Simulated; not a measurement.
# Sn2Pt: under pressure, part 2 of 4

How does Sn2Pt compress? Cell and atoms are relaxed at 6 pressures between -2 and 40 GPa.

DFT PBEsol, scalar-relativistic, plane waves, PAW. Earlier steps stand in the parts before.

**5. Target pressure 2 GPa**

The COD entry's cell or inner coordinates are ideal or old and differ from later refinements, so a difference from it is no clean test against experiment.

File input.yaml:

```yaml
crystal:
  lattice:
    - [0.0, 3.2069262678, 3.2069262678]
    - [3.2069262678, 0.0, 3.2069262678]
    - [3.2069262678, 3.2069262678, 0.0]
  atoms:
    - { symbol: Sn, position: [0.25, 0.25, 0.25] }
    - { symbol: Sn, position: [0.75, 0.75, 0.75] }
    - { symbol: Pt, position: [0.0, 0.0, 0.0] }
basis:
  ecutwfc: 420
kpoints:
  mp_grid: { grid: [12, 12, 12] }
hamiltonian:
  xc: pbesol
scf:
  occupations: { method: gaussian, width: 0.1 }
output:
  forces: true
  stress: true
  eigenvalues: true
relax:
  adjacent_minimum: "off"
  f_tol: 0.008
  max_steps: 50
  cell: { stress_tol: 0.08, p_target: 2.0 }
```

The run is started by

```
$ dft run input.yaml --threads 1 --pin off --max-ram 1331MiB --backend cpu --events-out ev --progress --plain --runs-dir out
```

What it wrote:

```text
Warning: RAYON_NUM_THREADS=1 ignored (pool sized by the plan → 1); use --threads N
Engine: dft, aarch64-unknown-linux-gnu
Pseudopotentials: kind: paw
Pseudopotential: Sn, paw, valence charge 14, recommended cutoff 420 eV (normal), Sn.paw
Pseudopotential: Pt, paw, valence charge 18, recommended cutoff 420 eV (normal), Pt.paw
Functional definition: PBEsol
  exchange = pbesol_x
  correlation = pbesol_c
Crystal: 3 atoms, lattice volume = 65.962 Å³
Basis set: ecut = 420 eV, 1243 PW (Γ), exchange–correlation on 64×64×64 points (8 copies of the dense FFT grid, shifted against one another)
Bands: 28, of which v1, the nominal top of the filled ones, is band 23 counted from 1 (22 counted from 0)
Symmetry: 48 space group operations
Space group: Fm-3m (ITA 225), of the structure as read, at distance tolerance 4.0e-5 Å
k-points: 72 of 1728
Non-local potential: Sn, projectors of the file, l = 0: 2, l = 1: 2, l = 2: 2, l = 3: 2
Non-local potential: Pt, projectors of the file, l = 0: 3, l = 1: 2, l = 2: 2, l = 3: 1
PAW form: soft (Blöchl's): semilocal exchange-correlation on the pseudo side does not see the compensation charge
PAW frozen core: Sn, regenerated for the run's functional, and the local potential with it (the file was generated under x = pbe(κ = 0.804, μ = 0.2195149727645171), c = pbe(β = 0.06672455060314922))
PAW frozen core: Pt, regenerated for the run's functional, and the local potential with it (the file was generated under x = pbe(κ = 0.804, μ = 0.2195149727645171), c = pbe(β = 0.06672455060314922))
PAW one-centre angular grid: Sn, 590 points (default); XC on 64 Gauss nodes
PAW one-centre angular grid: Pt, 590 points (default); XC on 64 Gauss nodes
Initial density: superposition of atomic densities (neutral atoms: chi_scale 0, normalization atom), corrected by the library's trained network
Initial wavefunctions: pseudopotential atomic-orbital guess
Functional: x = pbesol(κ = 0.804, μ = 0.12345679012345678), c = pbesol(β = 0.046)
SCF iter   1: F=—  HF=-24284.767118 eV  |F-HF|=—  |Δ(HF+E_count)|=         —  Δρ=3.35e-3  dr2=8.35e-3  ethr=1.77e-3  ⟨swp⟩=6.2  Hψ=8606  notcnv=0
preconditioner: auto → LDOS  [metal: Δε(μ)=0.022 eV  Ē_g=17.098 eV  σ=0.100 eV  W_gap=0.12  n_scr=14 (ndim 8)  ℏωp=28.2 eV  f_vac=0.043  D(μ)=1.26/eV (n_scr^D=8)  β→1.0]
SCF iter   2: F=—  HF=-24284.765163 eV  |F-HF|=—  |Δ(HF+E_count)|=   1.95e-3  Δρ=2.26e-3  dr2=2.47e-3  ethr=1.81e-5  ⟨swp⟩=2.0  Hψ=4270  notcnv=0  defer=49
SCF iter   3: F=—  HF=-24284.763721 eV  |F-HF|=—  |Δ(HF+E_count)|=   1.44e-3  Δρ=2.76e-4  dr2=7.21e-5  ethr=5.36e-6  ⟨swp⟩=2.0  Hψ=3334  notcnv=0  defer=49
SCF iter   4: F=—  HF=-24284.763705 eV  |F-HF|=—  |Δ(HF+E_count)|=   1.60e-5  Δρ=4.50e-5  dr2=1.48e-6  ethr=1.57e-7  ⟨swp⟩=2.0  Hψ=3336  notcnv=0  defer=49
SCF iter   5: F=—  HF=-24284.763705 eV  |F-HF|=—  |Δ(HF+E_count)|=   2.12e-7  Δρ=1.62e-5  dr2=1.51e-7  ethr=3.21e-9  ⟨swp⟩=2.0  Hψ=3628  notcnv=0  defer=49
SCF iter   6: F=-24284.763705 eV  HF=-24284.763705 eV  |F-HF|=3.75e-9  |Δ(HF+E_count)|=   3.13e-8  Δρ=3.50e-6  dr2=7.57e-9  ethr=2.17e-10  ⟨swp⟩=6.9  Hψ=8317  notcnv=0
SCF 1 converged in 6 iterations: F = -24284.763705 eV  dr2 = 7.57e-9
relax step   1: F+E_penalty+E_count = -24284.76370514 eV  Δ(F+E_penalty+E_count) = +0.000e0 eV  max|allowed force component| = 1.542e-17 eV/Å  Δτ_max = 0.0000 Å  P = +2.165 GPa  Ω = 65.962 Å³  (6 SCF iters, dr2 threshold 1.00e-7 eV, accepted)
[... 11 lines left out ...]
relax step   2: F+E_penalty+E_count = -24284.76669283 eV  Δ(F+E_penalty+E_count) = -2.988e-3 eV  max|allowed force component| = 1.049e-16 eV/Å  Δτ_max = 0.0000 Å  P = +1.712 GPa  Ω = 66.219 Å³  energy of the carried Pulay correction = -1.173e-4 eV  (4 SCF iters, dr2 threshold 6.82e-8 eV, rejected (line search))
[... 10 lines left out ...]
relax step   3: F+E_penalty+E_count = -24284.76487602 eV  Δ(F+E_penalty+E_count) = -1.171e-3 eV  max|allowed force component| = 8.943e-17 eV/Å  Δτ_max = 0.0000 Å  P = +1.999 GPa  Ω = 66.056 Å³  energy of the carried Pulay correction = -4.274e-5 eV  (6 SCF iters, accepted)
[... 7 lines left out ...]
relax step   4: F+E_penalty+E_count = -24284.76491022 eV  Δ(F+E_penalty+E_count) = -3.420e-5 eV  max|allowed force component| = 7.710e-17 eV/Å  Δτ_max = 0.0000 Å  P = +1.999 GPa  Ω = 66.056 Å³  stress off target by 8.73e-4 GPa  SCF on the basis re-selected at this cell (its energy is not comparable with the rows above)  (3 SCF iters)
basis re-selected at this cell: Δ(F+E_penalty+E_count) = -3.420e-5 eV, ΔP = -0.000 GPa vs the last step (what re-selecting the basis moved, of the pressure what is left beyond the Pulay correction that the steps carried, after the strain that the cell walked since its last selection, with what the two solves' SCF thresholds leave and, on support functions, any second-order correction that the steps lacked; it is no measure of the basis error at this ecutwfc). This SCF's stress stands 8.73e-4 GPa from its target on what of the cell is left free (relax.cell.stress_tol is 8.00e-2 GPa) and its largest allowed force component is 7.71e-17 eV/Å (relax.f_tol is 8.00e-3 eV/Å): within both
SCF converged after 3 iterations
Free energy (F): -24284.764910 eV
Harris-Foulkes:  -24284.764910 eV  (|F-HF|=1.09e-11)
Internal energy: -24284.758657 eV  (E = F + TS)
E sigma→0 (E₀):  -24284.761784 eV
Entropy (-TS):   -0.006253 eV (-2.084 meV/atom)
Fermi energy:    14.544358 eV
--- Per-component energies (eV) ---
  E_band       = -367.485192
  E_kinetic    = 1016.925351
  E_local      = -3787.450587  (includes V_loc(G=0)·N_el)
  E_nonlocal   = 142.129274
  E_hartree    = 1883.155788
  E_xc         = -1020.375035
  E_vxc        = -498.612144  (∫ρ·V_xc dr)
  E_paw        = -17450.420793  (= ΣΔE_a)
  E_vpaw       = -1006.788614  (= ΣTr[D̂ρ^β])
  E_aug_tail   = 0.000185  (compensation charges beyond the density's cutoff)
  E_ewald      = -5069.579499
  E_core_change = 0.856661  (= ΣΔE_core)
  E_smearing   = -0.006253  (= −TS)
  E_closure    = 0.000000  (closes the sum)
  Σ components = -24284.764910   (vs F -24284.764910, Δ=0.00e0)
--- Forces (eV/Å), atoms counted from 1 ---
  atom   1  Sn    -0.00000000    -0.00000000    -0.00000000
  atom   2  Sn     0.00000000     0.00000000     0.00000000
  atom   3  Pt     0.00000000    -0.00000000    -0.00000000
  max |Σ_I F_I| component: 1.85e-17 eV/Å
--- Stress (GPa, compression-positive) ---
        1.999127      -0.000000      -0.000000
       -0.000000       1.999127      -0.000000
       -0.000000      -0.000000       1.999127
  P = ⅓ Tr σ = 1.9991 GPa (19.991 kbar)
--- Band table (eV; the first three rows and the last of 72) ---
  k-point 0: bands = ["-84.4810", "-38.6835", "-38.6835", "-38.6835", "-7.3290", "-7.3290", "-7.2241", "-7.2241", "-7.2241", "-7.0769", "-7.0769", "-7.0769", "-6.9571", "-6.9571", "2.6525", "9.1828", "9.1828", "9.1828", "10.8785", "10.8785", "11.6469", "16.9665", "16.9665", "16.9665", "17.2733", "17.2733", "17.2733", "18.5172"]
[... 3 lines left out ...]
--- Relaxed structure (3 steps of the walk, 2 accepted, 1 SCFs on fresh bases) ---
  F+E_penalty+E_count = -24284.76491022 eV   max|allowed force component| = 7.710e-17 eV/Å   (the final SCF, on the basis selected at the relaxed cell)
  cell:  # Å, volume = 66.0559 Å³
    - [-8.916901057567282e-35, 3.2084389489743965, 3.2084389489743965]
    - [3.2084389489743965, -5.413832784951564e-35, 3.2084389489743965]
    - [3.2084389489743965, 3.2084389489743965, -5.413832784951564e-35]
  atoms:
    - { symbol: Sn, position: [0.25, 0.25, 0.25] }
    - { symbol: Sn, position: [0.7500000000000001, 0.7500000000000001, 0.7500000000000001] }
    - { symbol: Pt, position: [1.7568267376701548e-35, -3.0913894820130614e-35, -6.82920779331722e-36] }
```

Wall time 31 s (1 thread of an Arm CPU, shared host); peak memory 0.42 GiB.

Relaxation path:

| step | E - E(step 1) (eV/cell) | largest force component (eV/Å) | pressure (GPa) | volume (Å³) |
| --- | --- | --- | --- | --- |
| 1 | 0.0000 | 0.0000 | 2.17 | 65.96 |
| 2 | -0.0030 | 0.0000 | 1.71 | 66.22 |
| 3 | -0.0012 | 0.0000 | 2.00 | 66.06 |
| 4 | -0.0012 | 0.0000 | 2.00 | 66.06 |

Step 1 is the start. Step 4 repeats the geometry before it on a plane-wave basis chosen anew for that cell, so its energy need not be comparable with the rows above. Step 2 was tried and not accepted.

Lengths and angles in the start's conventional setting:

«Before» is this run's own start.

|  | before | after | change |
| --- | --- | --- | --- |
| a (Å) | 6.414 | 6.417 | 0.0 % |
| b (Å) | 6.414 | 6.417 | 0.0 % |
| c (Å) | 6.414 | 6.417 | 0.0 % |
| volume (Å³/atom) | 21.99 | 22.02 | +0.1 % |
| shortest distance (Å) | 2.777 | 2.779 | 0.0 % |
| space group (0.01 Å) | Fm-3m | Fm-3m | same |

Forces and stress were held to the start's 48 operations: a distortion of lower symmetry was not tested.

**6. A run with other settings**

File input.yaml:

```yaml
crystal:
  lattice:
    - [0.0, 3.208438949, 3.208438949]
    - [3.208438949, 0.0, 3.208438949]
    - [3.208438949, 3.208438949, 0.0]
  atoms:
    - { symbol: Sn, position: [0.25, 0.25, 0.25] }
    - { symbol: Sn, position: [0.75, 0.75, 0.75] }
    - { symbol: Pt, position: [0.0, 0.0, 0.0] }
basis:
  ecutwfc: 420
kpoints:
  mp_grid: { grid: [12, 12, 12] }
hamiltonian:
  xc: pbesol
scf:
  occupations: { method: fixed }
  max_iter: 50
output:
  forces: true
  eigenvalues: true
  stress: true
```

The run is started by

```
$ dft run input.yaml --threads 1 --pin off --max-ram 1331MiB --backend cpu --events-out ev --progress --plain --runs-dir out
```

What it wrote, shortened:

```text
Warning: RAYON_NUM_THREADS=1 ignored (pool sized by the plan → 1); use --threads N
[...]
[... 4 set-up lines as earlier in the session ...]
[...]
Crystal: 3 atoms, lattice volume = 66.056 Å³
Basis set: ecut = 420 eV, 1243 PW (Γ), exchange–correlation on 64×64×64 points (8 copies of the dense FFT grid, shifted against one another)
[...]
WARN: a fill by count may have filled part of one level: at k-index 18 the highest filled band, 14.540537 eV, and the lowest empty band, 14.540537 eV, stand 3.553e-15 eV apart, within the solve's uncertainty, 3.162e-4 eV. If they are one level, whatever splits it, however little, can move [...]
SCF converged after 7 iterations
Free energy (F): -24284.513527 eV
[...]
E sigma→0 (E₀):  -24284.513527 eV
Fermi energy:    16.920530 eV
[...]
--- Forces (eV/Å), atoms counted from 1 ---
  atom   1  Sn     0.00000000    -0.00000000    -0.00000000
  atom   2  Sn    -0.00000000    -0.00000000     0.00000000
  atom   3  Pt    -0.00000000     0.00000000     0.00000000
[...]
--- Stress (GPa, compression-positive) ---
        0.805832      -0.000000       0.000000
       -0.000000       0.805832       0.000000
        0.000000       0.000000       0.805832
  P = ⅓ Tr σ = 0.8058 GPa (8.058 kbar)
--- Band table (eV; the first three rows and the last of 72) ---
[... band rows left out ...]
[...]
```

Wall time 9.1 s (1 thread of an Arm CPU, shared host); peak memory 0.39 GiB.

**7. Checking the result**

The run converged and reported no error, with warnings (band overlap at count, metallic iterate, unresolved pair at count). Its log warns: «a fill by count may have filled part of one level: at k-index 18 the highest filled band, 14.540537 eV, and the lowest empty band, 14.540537 eV ...»

In the input, scf.occupations.method is fixed; scf.occupations.width is missing. What could go wrong: fixed occupations where they can't hold. It still converged here, which does not make the setting sound.

The way back: set scf.occupations.method to gaussian and scf.occupations.width to 0.1.

| run | ending | energy change | pressure (GPa) | gap (eV) | force (eV/Å) | cycles | time |
| --- | --- | --- | --- | --- | --- | --- | --- |
| step 5 | converged | 0 | 2.0 | 0.00 | 0.00 | - | 31 s |
| altered | converged | +82.8 meV/atom (σ→0) | 0.8 | 0.00 | 0.00 | 7 | 9.1 s |

Changing the smearing moves the energy by +82.8 meV/atom (σ→0 values), and the pressure goes from 2.0 to 0.8 GPa.

**8. Relaxing at 5 GPa**

input.yaml: that of step 5 with these lines changed.

```diff
@@ -2,5 +2,5 @@
   lattice:
-    - [0.0, 3.2069262678, 3.2069262678]
-    - [3.2069262678, 0.0, 3.2069262678]
-    - [3.2069262678, 3.2069262678, 0.0]
+    - [0.0, 3.1814021576, 3.1814021576]
+    - [3.1814021576, 0.0, 3.1814021576]
+    - [3.1814021576, 3.1814021576, 0.0]
   atoms:
@@ -25,2 +25,2 @@
   max_steps: 50
-  cell: { stress_tol: 0.08, p_target: 2.0 }
+  cell: { stress_tol: 0.08, p_target: 5.0 }
```

The run is started by

```
$ dft run input.yaml --threads 1 --pin off --max-ram 1331MiB --backend cpu --events-out ev --progress --plain --runs-dir out
```

What it wrote:

```text
Warning: RAYON_NUM_THREADS=1 ignored (pool sized by the plan → 1); use --threads N
[... 7 set-up lines as earlier in the session ...]
Crystal: 3 atoms, lattice volume = 64.400 Å³
Basis set: ecut = 420 eV, 1243 PW (Γ), exchange–correlation on 64×64×64 points (8 copies of the dense FFT grid, shifted against one another)
Bands: 28, of which v1, the nominal top of the filled ones, is band 23 counted from 1 (22 counted from 0)
[... 2 set-up lines as earlier in the session ...]
k-points: 72 of 1728
[... 10 set-up lines as earlier in the session ...]
SCF iter   1: F=—  HF=-24284.731732 eV  |F-HF|=—  |Δ(HF+E_count)|=         —  Δρ=3.35e-3  dr2=7.25e-3  ethr=1.77e-3  ⟨swp⟩=6.2  Hψ=8611  notcnv=0
preconditioner: auto → LDOS  [metal: Δε(μ)=0.012 eV  Ē_g=17.234 eV  σ=0.100 eV  W_gap=0.07  n_scr=14 (ndim 8)  ℏωp=28.5 eV  f_vac=0.042  D(μ)=1.34/eV (n_scr^D=8)  β→1.0]
SCF iter   2: F=—  HF=-24284.729806 eV  |F-HF|=—  |Δ(HF+E_count)|=   1.93e-3  Δρ=2.28e-3  dr2=2.27e-3  ethr=1.58e-5  ⟨swp⟩=2.0  Hψ=4268  notcnv=0  defer=46
SCF iter   3: F=—  HF=-24284.728362 eV  |F-HF|=—  |Δ(HF+E_count)|=   1.44e-3  Δρ=2.65e-4  dr2=6.46e-5  ethr=4.94e-6  ⟨swp⟩=2.0  Hψ=3335  notcnv=0  defer=46
SCF iter   4: F=—  HF=-24284.728341 eV  |F-HF|=—  |Δ(HF+E_count)|=   2.07e-5  Δρ=2.15e-5  dr2=4.14e-7  ethr=1.40e-7  ⟨swp⟩=2.0  Hψ=3337  notcnv=0  defer=46
iter 5 did not close the SCF: its close was put off for the readings that it lacked (scf_convergence_deferred on its scf_iter line)
SCF iter   5: F=-24284.728341 eV  HF=-24284.728341 eV  |F-HF|=4.31e-8  |Δ(HF+E_count)|=   2.97e-8  Δρ=9.00e-6  dr2=5.74e-8  ethr=9.00e-10  ⟨swp⟩=2.0  Hψ=2623  notcnv=0  defer=46
SCF iter   6: F=-24284.728341 eV  HF=-24284.728341 eV  |F-HF|=3.90e-9  |Δ(HF+E_count)|=   8.81e-9  Δρ=2.59e-6  dr2=4.64e-9  ethr=1.25e-10  ⟨swp⟩=5.2  Hψ=9578  notcnv=0
SCF 1 converged in 6 iterations: F = -24284.728341 eV  dr2 = 4.64e-9
relax step   1: F+E_penalty+E_count = -24284.72834100 eV  Δ(F+E_penalty+E_count) = +0.000e0 eV  max|allowed force component| = 3.701e-17 eV/Å  Δτ_max = 0.0000 Å  P = +5.156 GPa  Ω = 64.400 Å³  (6 SCF iters, dr2 threshold 1.00e-7 eV, accepted)
[... 10 lines left out ...]
relax step   2: F+E_penalty+E_count = -24284.73539009 eV  Δ(F+E_penalty+E_count) = -7.049e-3 eV  max|allowed force component| = 1.511e-16 eV/Å  Δτ_max = 0.0000 Å  P = +4.684 GPa  Ω = 64.633 Å³  energy of the carried Pulay correction = -1.151e-4 eV  (4 SCF iters, dr2 threshold 6.10e-8 eV, rejected (line search))
[... 18 lines left out ...]
relax step   4: F+E_penalty+E_count = -24284.73077022 eV  Δ(F+E_penalty+E_count) = -2.926e-5 eV  max|allowed force component| = 1.126e-16 eV/Å  Δτ_max = 0.0000 Å  P = +4.999 GPa  Ω = 64.477 Å³  stress off target by 8.55e-4 GPa  SCF on the basis re-selected at this cell (its energy is not comparable with the rows above)  (3 SCF iters)
[... 1 line left out ...]
SCF converged after 3 iterations
Free energy (F): -24284.730770 eV
Harris-Foulkes:  -24284.730770 eV  (|F-HF|=2.55e-11)
Internal energy: -24284.724094 eV  (E = F + TS)
E sigma→0 (E₀):  -24284.727432 eV
Entropy (-TS):   -0.006676 eV (-2.225 meV/atom)
Fermi energy:    15.041256 eV
--- Per-component energies (eV) ---
  E_band       = -348.888248
  E_kinetic    = 1018.636841
  E_local      = -3725.044648  (includes V_loc(G=0)·N_el)
  E_nonlocal   = 142.200561
  E_hartree    = 1861.144609
  E_xc         = -1021.052150
  E_vxc        = -499.539763  (∫ρ·V_xc dr)
  E_paw        = -17450.837459  (= ΣΔE_a)
  E_vpaw       = -1007.430325  (= ΣTr[D̂ρ^β])
  E_aug_tail   = 0.000196  (compensation charges beyond the density's cutoff)
  E_ewald      = -5110.628705
  E_core_change = 0.856661  (= ΣΔE_core)
  E_smearing   = -0.006676  (= −TS)
  E_closure    = -0.000000  (closes the sum)
  Σ components = -24284.730770   (vs F -24284.730770, Δ=0.00e0)
--- Forces (eV/Å), atoms counted from 1 ---
  atom   1  Sn     0.00000000     0.00000000     0.00000000
  atom   2  Sn    -0.00000000    -0.00000000    -0.00000000
  atom   3  Pt    -0.00000000     0.00000000    -0.00000000
  max |Σ_I F_I| component: 3.70e-17 eV/Å
--- Stress (GPa, compression-positive) ---
        4.999145       0.000000       0.000000
        0.000000       4.999145       0.000000
        0.000000       0.000000       4.999145
  P = ⅓ Tr σ = 4.9991 GPa (49.991 kbar)
--- Band table (eV; the first three rows and the last of 72) ---
[... 4 lines left out ...]
--- Relaxed structure (3 steps of the walk, 2 accepted, 1 SCFs on fresh bases) ---
  F+E_penalty+E_count = -24284.73077022 eV   max|allowed force component| = 1.126e-16 eV/Å   (the final SCF, on the basis selected at the relaxed cell)
  cell:  # Å, volume = 64.4769 Å³
    - [6.369215041119487e-36, 3.182668367968819, 3.182668367968819]
    - [3.182668367968819, 4.1797973707346637e-35, 3.182668367968819]
    - [3.182668367968819, 3.182668367968819, 2.2690328583988175e-35]
  atoms:
    - { symbol: Sn, position: [0.25, 0.25, 0.25] }
    - { symbol: Sn, position: [0.75, 0.75, 0.75] }
    - { symbol: Pt, position: [5.570257865302928e-36, 1.3662896650743036e-36, -1.9863749746080256e-35] }
```

Run time: 32 s. Hardware: 1 thread of an Arm CPU, shared host; peak memory 0.41 GiB.

Relaxation path:

| step | energy from step 1 (eV/cell) | largest force component (eV/Å) | pressure (GPa) | volume (Å³) |
| --- | --- | --- | --- | --- |
| 1 | 0.0000 | 0.0000 | 5.16 | 64.40 |
| 2 | -0.0070 | 0.0000 | 4.68 | 64.63 |
| 3 | -0.0024 | 0.0000 | 5.00 | 64.48 |
| 4 | -0.0024 | 0.0000 | 5.00 | 64.48 |

Step 1 is the start. Step 4 repeats the geometry before it on a plane-wave basis chosen anew for that cell, so its energy need not be comparable with the rows above. Step 2 was tried and not accepted.

Lengths and angles in the start's conventional setting:

«Before» is this run's own start.

|  | before | after | change |
| --- | --- | --- | --- |
| a (Å) | 6.363 | 6.365 | 0.0 % |
| b (Å) | 6.363 | 6.365 | 0.0 % |
| c (Å) | 6.363 | 6.365 | 0.0 % |
| volume (Å³/atom) | 21.47 | 21.49 | +0.1 % |
| shortest distance (Å) | 2.755 | 2.756 | 0.0 % |
| space group (0.01 Å) | Fm-3m | Fm-3m | same |

Forces and stress were held to the start's 48 operations: a distortion of lower symmetry was not tested.

**9. Variant: mixing.algorithm msr1, mixing.beta 0.9, mixing.ndim 8**

File input.yaml:

```yaml
crystal:
  lattice:
    - [0.0, 3.182668368, 3.182668368]
    - [3.182668368, 0.0, 3.182668368]
    - [3.182668368, 3.182668368, 0.0]
  atoms:
    - { symbol: Sn, position: [0.25, 0.25, 0.25] }
    - { symbol: Sn, position: [0.75, 0.75, 0.75] }
    - { symbol: Pt, position: [0.0, 0.0, 0.0] }
basis:
  ecutwfc: 420
kpoints:
  mp_grid: { grid: [12, 12, 12] }
hamiltonian:
  xc: pbesol
scf:
  occupations: { method: gaussian, width: 0.1 }
  mixing: { algorithm: msr1, beta: 0.9, ndim: 8 }
output:
  forces: true
  eigenvalues: true
  stress: true
```

The run is started by

```
$ dft run input.yaml --threads 1 --pin off --max-ram 1331MiB --backend cpu --events-out ev --progress --plain --runs-dir out
```

What it wrote, shortened:

```text
Warning: RAYON_NUM_THREADS=1 ignored (pool sized by the plan → 1); use --threads N
[...]
[... 4 set-up lines as earlier in the session ...]
[...]
Crystal: 3 atoms, lattice volume = 64.477 Å³
[...]
Fermi energy:    15.041277 eV
[...]
--- Forces (eV/Å), atoms counted from 1 ---
  atom   1  Sn     0.00000000    -0.00000000    -0.00000000
  atom   2  Sn     0.00000000    -0.00000000    -0.00000000
  atom   3  Pt    -0.00000000     0.00000000     0.00000000
[...]
--- Stress (GPa, compression-positive) ---
        4.999133       0.000000      -0.000000
       -0.000000       4.999133      -0.000000
        0.000000      -0.000000       4.999133
  P = ⅓ Tr σ = 4.9991 GPa (49.991 kbar)
--- Band table (eV; the first three rows and the last of 72) ---
[... band rows left out ...]
[...]
```

Run time: 7.8 s. Hardware: 1 thread of an Arm CPU, shared host; peak memory 0.4 GiB.

| run | ending | energy change | pressure (GPa) | gap (eV) | force (eV/Å) | cycles | time |
| --- | --- | --- | --- | --- | --- | --- | --- |
| step 8 | converged | 0 | 5.0 | 0.00 | 0.00 | - | 32 s |
| variant | converged | 0.0 meV/atom | 5.0 | 0.00 | 0.00 | 6 | 7.8 s |

Same state: the changed mixing leaves the energy within 0.5 meV/atom.

(Continued in part 3 of 4.)
